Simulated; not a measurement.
# GeH2+ (doublet): one geometry, many settings at a displaced geometry (v2)

What do other methods and options give for GeH2+ (doublet) at this geometry, and how long do they take?

Program: an electronic-structure code, Gaussian basis. Level of theory: the settings change from run to run. These are calculated values, not measurements.

16 further runs of the same task are left out: 6 that didn't finish, 10 set aside as unsound or not needed.

## (1) The geometry

The geometry is a PBE0/def2-TZVP stationary point (not a proven minimum) with its atoms shifted at random (size 0.100 Å). No spin-orbit coupling is included. The filled d shell of Ge may be among the frozen orbitals whatever the setting's name suggests; the logs give the count.

3 atoms, charge 1, spin multiplicity 2.

Atoms are counted from 1 here; the program's logs count them from 0.

Bond lengths: Ge1–H2 1.554 Å, Ge1–H3 1.545 Å. Angles: H2–Ge1–H3 120.6°.

## (2) CISDT/def2-mTZVP

The input, in.yaml:

```yaml
crystal:
  periodic: [false, false, false]
  atoms:
    - {symbol: Ge, position_ang: [0.003418, -0.020448, -0.000203]}
    - {symbol: H, position_ang: [-0.161457, 0.753045, -1.338471]}
    - {symbol: H, position_ang: [-0.084836, 0.720622, 1.353073]}
basis:
  gaussian: {orbitals: def2-mTZVP}
total_charge: 1
magnetization: {spin_polarized: false, initial_magnetization: 1}
correlation: {active_space: {ras: {orbitals: [2, 1, 25], electrons: 5, max_holes: 3, max_particles: 3}, fixed_orbitals: true}}
output: {forces: true}
```

Launch:

```sh
dft run in.yaml --threads 1 --pin off --events-out ev --progress --plain --max-ram 2393MiB
```

What it wrote:

```text
Functional definition: HF
  name "HF"
  cite "Fock, Z. Phys. 61, 126 (1930) doi:10.1007/BF01340294"
  parent pbe
  exchange = exact_x
  correlation = 0
412 factors; integrals over basis functions are off by at most 5.6e-4 eV
mean field evaluation 1: about -56495.1971 eV, gradient 7.8e0 eV
mean field evaluation 2: about -56495.1969 eV, gradient 7.8e0 eV
mean field evaluation 4: about -56495.6151 eV, gradient 1.1e0 eV
mean field evaluation 8: about -56495.6228 eV, gradient 1.5e-3 eV
mean field -56495.62283571 eV, -2076.1758451039 hartree, gradient 1.1e-6 eV, S^2 0.750000; 0 other end points of the search recorded, 0 dependent functions left out
reference -56495.62283571 eV, -2076.1758451039 hartree; 17, 16 occupied and 25, 26 virtual orbitals, 412 factors
state -56497.56728197 eV, -2076.2473021859 hartree
the calculation of the forces begins
Total energy: -56497.56728197 eV, -2076.2473021859 hartree
Atom 0 at     0.003418    -0.020448    -0.000203 Å, force     0.023707    -0.162721    -0.133506 eV/Å
Atom 1 at    -0.161457     0.753045    -1.338471 Å, force    -0.010317     0.046230    -0.097472 eV/Å
Atom 2 at    -0.084836     0.720622     1.353073 Å, force    -0.013390     0.116491     0.230978 eV/Å
Dipole moment:    -0.010796     0.064685     0.001199 e Å
```

Wall time 1.4 s (1 thread of Arm Neoverse V1, shared host).

From the report: 53,052 determinants.

## (3) CCSDT(Q) on UHF/6-31G

The input, in.yaml:

```yaml
crystal:
  periodic: [false, false, false]
  atoms:
    - {symbol: Ge, position_ang: [0.003418, -0.020448, -0.000203]}
    - {symbol: H, position_ang: [-0.161457, 0.753045, -1.338471]}
    - {symbol: H, position_ang: [-0.084836, 0.720622, 1.353073]}
basis:
  gaussian: {orbitals: 6-31G}
total_charge: 1
magnetization: {spin_polarized: true, initial_magnetization: 1}
hamiltonian: {pseudopotentials: {relativity: none}}
correlation: {method: ccsdt_q, electrons: outside_noble_gas}
accuracy: high
output: {forces: true}
```

Launched as before.

What it wrote:

```text
Functional definition: HF
  name "HF"
  cite "Fock, Z. Phys. 61, 126 (1930) doi:10.1007/BF01340294"
  parent pbe
  exchange = exact_x
  correlation = 0
513 factors; integrals over basis functions are off by at most 3.7e-9 eV
mean field evaluation 1: about -56485.9939 eV, gradient 5.3e0 eV
mean field evaluation 2: about -56486.0189 eV, gradient 5.4e0 eV
mean field evaluation 4: about -56486.3662 eV, gradient 7.0e-1 eV
mean field evaluation 8: about -56486.3727 eV, gradient 3.2e-3 eV
mean field evaluation 16: about -56486.3655 eV, gradient 7.5e-1 eV
mean field evaluation 32: about -56484.3126 eV, gradient 8.5e-3 eV
mean field -56486.37273255 eV, -2075.8359100827 hartree, gradient 4.2e-8 eV, S^2 0.753097; 1 other end points of the search recorded, 0 dependent functions left out
determinant -56486.37273255 eV, -2075.8359100827 hartree, with singles and doubles -56487.73139274 eV, -2075.8858399237 hartree
determinant -56484.31257891 eV, -2075.7602008327 hartree, with singles and doubles -56485.89716785 eV, -2075.8184334024 hartree
14 core orbitals not correlated: weight in the atoms' cores, before any rotation towards them, 0.998 or more for the frozen orbitals, at most 0.001 for the correlated occupied ones
reference -56486.37273255 eV, -2075.8359100827 hartree; 3, 2 occupied and 16, 17 virtual orbitals, 513 factors
second order -0.94499101 eV of doubles, -0.00000000 eV of singles
cycle   1  -1.20936462 eV  change   -2.6e-1 eV  update   4.8e-2
cycle   2  -1.38498004 eV  change   -1.8e-1 eV  update   2.3e-2
cycle   3  -1.39523973 eV  change   -1.0e-2 eV  update   5.6e-3
cycle   4  -1.39784421 eV  change   -2.6e-3 eV  update   1.8e-3
cycle   5  -1.39756489 eV  change    2.8e-4 eV  update   6.5e-4
cycle   6  -1.39746668 eV  change    9.8e-5 eV  update   2.3e-4
cycle   7  -1.39755854 eV  change   -9.2e-5 eV  update   6.6e-5
cycle   8  -1.39752081 eV  change    3.8e-5 eV  update   2.5e-5
cycle   9  -1.39751688 eV  change    3.9e-6 eV  update   1.0e-5
cycle  10  -1.39752307 eV  change   -6.2e-6 eV  update   2.6e-6
cycle  11  -1.39752356 eV  change   -4.9e-7 eV  update   9.3e-7
cycle  12  -1.39752290 eV  change    6.6e-7 eV  update   3.7e-7
cycle  13  -1.39752276 eV  change    1.4e-7 eV  update   1.4e-7
cycle  14  -1.39752293 eV  change   -1.7e-7 eV  update   6.6e-8
cycle  15  -1.39752292 eV  change    1.4e-8 eV  update   3.0e-8
cycle  16  -1.39752291 eV  change    7.9e-9 eV  update   1.8e-8
cycle  17  -1.39752291 eV  change  -3.1e-10 eV  update   1.2e-8
cycle  18  -1.39752291 eV  change    2.4e-9 eV  update   6.8e-9
cycle  19  -1.39752290 eV  change    2.1e-9 eV  update   2.8e-9
cycle  20  -1.39752290 eV  change  -9.7e-11 eV  update  7.9e-10
cycle  21  -1.39752291 eV  change  -4.0e-10 eV  update  2.8e-10
perturbative correction -0.00025477 eV, -0.0000093626 hartree
the calculation of the forces begins
Total energy: -56487.77051023 eV, -2075.8872774648 hartree
Atom 0 at     0.003418    -0.020448    -0.000203 Å, force     0.048218    -0.308849    -0.131594 eV/Å
Atom 1 at    -0.161457     0.753045    -1.338471 Å, force    -0.026852     0.121983    -0.243195 eV/Å
Atom 2 at    -0.084836     0.720622     1.353073 Å, force    -0.021366     0.186866     0.374789 eV/Å
Dipole moment:    -0.007820     0.046967     0.001594 e Å
```

Wall time 7 s (1 thread of Arm Neoverse V1, shared host).

From the report: ⟨S²⟩ of the determinant 0.753 (pure doublet: 0.75); correlation -1.3978 eV; T1 0.011; largest double amplitude 0.07.

## (4) BCCD(T) on UHF/aug-cc-pVDZ

The input, in.yaml:

```yaml
crystal:
  periodic: [false, false, false]
  atoms:
    - {symbol: Ge, position_ang: [0.003418, -0.020448, -0.000203]}
    - {symbol: H, position_ang: [-0.161457, 0.753045, -1.338471]}
    - {symbol: H, position_ang: [-0.084836, 0.720622, 1.353073]}
basis:
  gaussian: {orbitals: aug-cc-pVDZ}
total_charge: 1
magnetization: {spin_polarized: true, initial_magnetization: 1}
correlation: {method: bccd_t, electrons: valence}
output: {forces: true}
```

Launched as before.

What it wrote, cut to the lines that bear on the results:

```text
Functional definition: HF
  name "HF"
  cite "Fock, Z. Phys. 61, 126 (1930) doi:10.1007/BF01340294"
  parent pbe
[...]
576 factors; integrals over basis functions are off by at most 6.8e-4 eV
[...]
mean field -56495.02615880 eV, -2076.1539176319 hartree, gradient 2.3e-6 eV, S^2 0.757539; 1 other end points of the search recorded, 0 dependent functions left out
determinant -56495.02615880 eV, -2076.1539176319 hartree, with singles and doubles -56497.77158515 eV, -2076.2548101893 hartree
determinant -56492.84725795 eV, -2076.0738445027 hartree, with singles and doubles -56495.83316528 eV, -2076.1835745728 hartree
9 core orbitals not correlated: weight in the atoms' cores, before any rotation towards them, 1.000 or more for the frozen orbitals, at most 0.000 for the correlated occupied ones
reference -56495.02615880 eV, -2076.1539176319 hartree; 8, 7 occupied and 37, 38 virtual orbitals, 576 factors
second order -2.17947204 eV of doubles, -0.00000000 eV of singles
cycle   1  -2.73233458 eV  change   -9.2e-2 eV  update   1.4e-2
[...]
cycle  10  -2.73881749 eV  change   -1.2e-7 eV  update   7.2e-7
perturbative correction -0.07210032 eV, -0.0026496379 hartree
[...]
Total energy: -56497.83707662 eV, -2076.2572169562 hartree
Atom 0 at     0.003418    -0.020448    -0.000203 Å, force    -0.007789     0.026388    -0.127455 eV/Å
Atom 1 at    -0.161457     0.753045    -1.338471 Å, force     0.009711    -0.049044     0.056770 eV/Å
Atom 2 at    -0.084836     0.720622     1.353073 Å, force    -0.001923     0.022656     0.070684 eV/Å
Dipole moment:    -0.009233     0.055318     0.000998 e Å
```

Wall time 9.5 s (1 thread of Arm Neoverse V1, shared host); peak memory 0.27 GiB.

From the report: ⟨S²⟩ of the determinant 0.758 (pure doublet: 0.75); correlation -2.8109 eV; largest double amplitude 0.05.

## (5) BCCD(T) on ROHF/cc-pVTZ-DK

The input, in.yaml:

```yaml
crystal:
  periodic: [false, false, false]
  atoms:
    - {symbol: Ge, position_ang: [0.003418, -0.020448, -0.000203]}
    - {symbol: H, position_ang: [-0.161457, 0.753045, -1.338471]}
    - {symbol: H, position_ang: [-0.084836, 0.720622, 1.353073]}
basis:
  gaussian: {orbitals: cc-pVTZ-DK}
total_charge: 1
magnetization: {spin_polarized: false, initial_magnetization: 1}
correlation: {method: bccd_t, electrons: outside_noble_gas}
accuracy: high
```

Same command.

What it wrote, cut to the lines that bear on the results:

```text
Functional definition: HF
  name "HF"
  cite "Fock, Z. Phys. 61, 126 (1930) doi:10.1007/BF01340294"
  parent pbe
[...]
1018 factors; integrals over basis functions are off by at most 4.3e-9 eV
[...]
mean field -57087.37140423 eV, -2097.9222038952 hartree, gradient 4.3e-8 eV, S^2 0.750000; 1 other end points of the search recorded, 0 dependent functions left out
determinant -57087.37140423 eV, -2097.9222038952 hartree, with singles and doubles -57090.02652274 eV, -2098.0197777010 hartree
determinant -57085.06620059 eV, -2097.8374892241 hartree, with singles and doubles -57088.07166900 eV, -2097.9479381510 hartree
14 core orbitals not correlated: weight in the atoms' cores, before any rotation towards them, 1.000 or more for the frozen orbitals, at most 0.000 for the correlated occupied ones
reference -57087.37140423 eV, -2097.9222038952 hartree; 3, 2 occupied and 54, 55 virtual orbitals, 1018 factors
second order -2.01471156 eV of doubles, -0.03371742 eV of singles
cycle   1  -2.57562735 eV  change   -1.9e-1 eV  update   1.7e-2
[...]
cycle  20  -2.58278778 eV  change  -2.3e-10 eV  update  5.4e-10
perturbative correction -0.05380304 eV, -0.0019772253 hartree
Total energy: -57090.00799505 eV, -2098.0190968207 hartree
Relativity: scalar
```

Wall time 6 s (1 thread of Arm Neoverse V1, shared host); peak memory 0.36 GiB.

From the report: correlation -2.6366 eV; largest double amplitude 0.05.

## (6) CCSDT(Q)/B/def2-TZVP

Edit in.yaml of step 5 so:

```diff
@@ -7,6 +7,8 @@
 basis:
-  gaussian: {orbitals: cc-pVTZ-DK}
+  gaussian: {orbitals: def2-TZVP}
 total_charge: 1
 magnetization: {spin_polarized: false, initial_magnetization: 1}
-correlation: {method: bccd_t, electrons: outside_noble_gas}
-accuracy: high
+hamiltonian: {xc: {name: r2SCAN}}
+correlation: {method: ccsdt_q_b, electrons: outside_noble_gas, diis_vectors: 1}
+scf: {omitted_lower_state_checks: [cluster_reference]}
+output: {forces: true}
```

Launched as before.

What it wrote, cut to the lines that bear on the results:

```text
Functional definition: r2SCAN
  name "r2SCAN"
  cite "Furness, Kaplan, Ning, Perdew & Sun, J. Phys. Chem. Lett. 11, 8208 (2020) doi:10.1021/acs.jpclett.0c02405"
  cite "Furness, Kaplan, Ning, Perdew & Sun, J. Phys. Chem. Lett. 11, 9248 (2020) doi:10.1021/acs.jpclett.0c03077"
  parent r2scan
[...]
739 factors; integrals over basis functions are off by at most 2.5e-7 eV
[...]
mean field -56539.69844022 eV, -2077.7955936939 hartree, gradient 7.9e-6 eV, S^2 0.750000; 0 other end points of the search recorded, 0 dependent functions left out
14 core orbitals not correlated: weight in the atoms' cores, before any rotation towards them, 0.999 or more for the frozen orbitals, at most 0.000 for the correlated occupied ones
reference -56495.29217214 eV, -2076.1636934417 hartree; 3, 2 occupied and 43, 44 virtual orbitals, 739 factors
second order -2.01007634 eV of doubles, -0.20963447 eV of singles
cycle   1  -2.56115751 eV  change   -3.4e-1 eV  update   4.8e-2
[...]
cycle  17  -2.76660756 eV  change    1.2e-7 eV  update   4.6e-7
perturbative correction -0.00082376 eV, -0.0000302728 hartree
[...]
Total energy: -56498.05960346 eV, -2076.2653946671 hartree
Atom 0 at     0.003418    -0.020448    -0.000203 Å, force     0.006331    -0.058842    -0.133046 eV/Å
Atom 1 at    -0.161457     0.753045    -1.338471 Å, force     0.001178    -0.007046    -0.000041 eV/Å
Atom 2 at    -0.084836     0.720622     1.353073 Å, force    -0.007509     0.065888     0.133087 eV/Å
Dipole moment:    -0.010055     0.060233     0.001053 e Å
Checks for a lower state left out: cluster_reference
```

It took 67 s on 1 thread of Arm Neoverse V1, shared host; peak memory 1.3 GiB.

From the report: correlation -2.7674 eV; T1 0.024; largest double amplitude 0.06. The orbitals are Kohn-Sham ones, so correlation energy and T1 don't compare with those on Hartree-Fock orbitals.

## (7) The runs in one table

```csv
level,correlated,functions,energy (eV),time
CISDT/def2-mTZVP,outside noble gas,42,-56497.5673,1.4 s
CCSDT(Q) on UHF/6-31G,outside noble gas,33,-56487.7705,7 s
BCCD(T) on UHF/aug-cc-pVDZ,valence,54,-56497.8371,9.5 s
BCCD(T) on ROHF/cc-pVTZ-DK,outside noble gas,71,-57090.0080,6 s
CCSDT(Q)/B/def2-TZVP (on r2SCAN orbitals),outside noble gas,60,-56498.0596,67 s
```

## (8) What came out

| quantity | value |
| --- | --- |
| runs | 5 |
| quickest | CISDT/def2-mTZVP, 1.4 s |
| slowest | CCSDT(Q)/B/def2-TZVP (on r2SCAN orbitals), 67 s |

Total energies in different bases, with other cores or another treatment of relativity can't be set against each other. CCSDT(Q)/B/def2-TZVP (on r2SCAN orbitals) took 47 times as long as CISDT/def2-mTZVP; the jobs differ in more than the method.
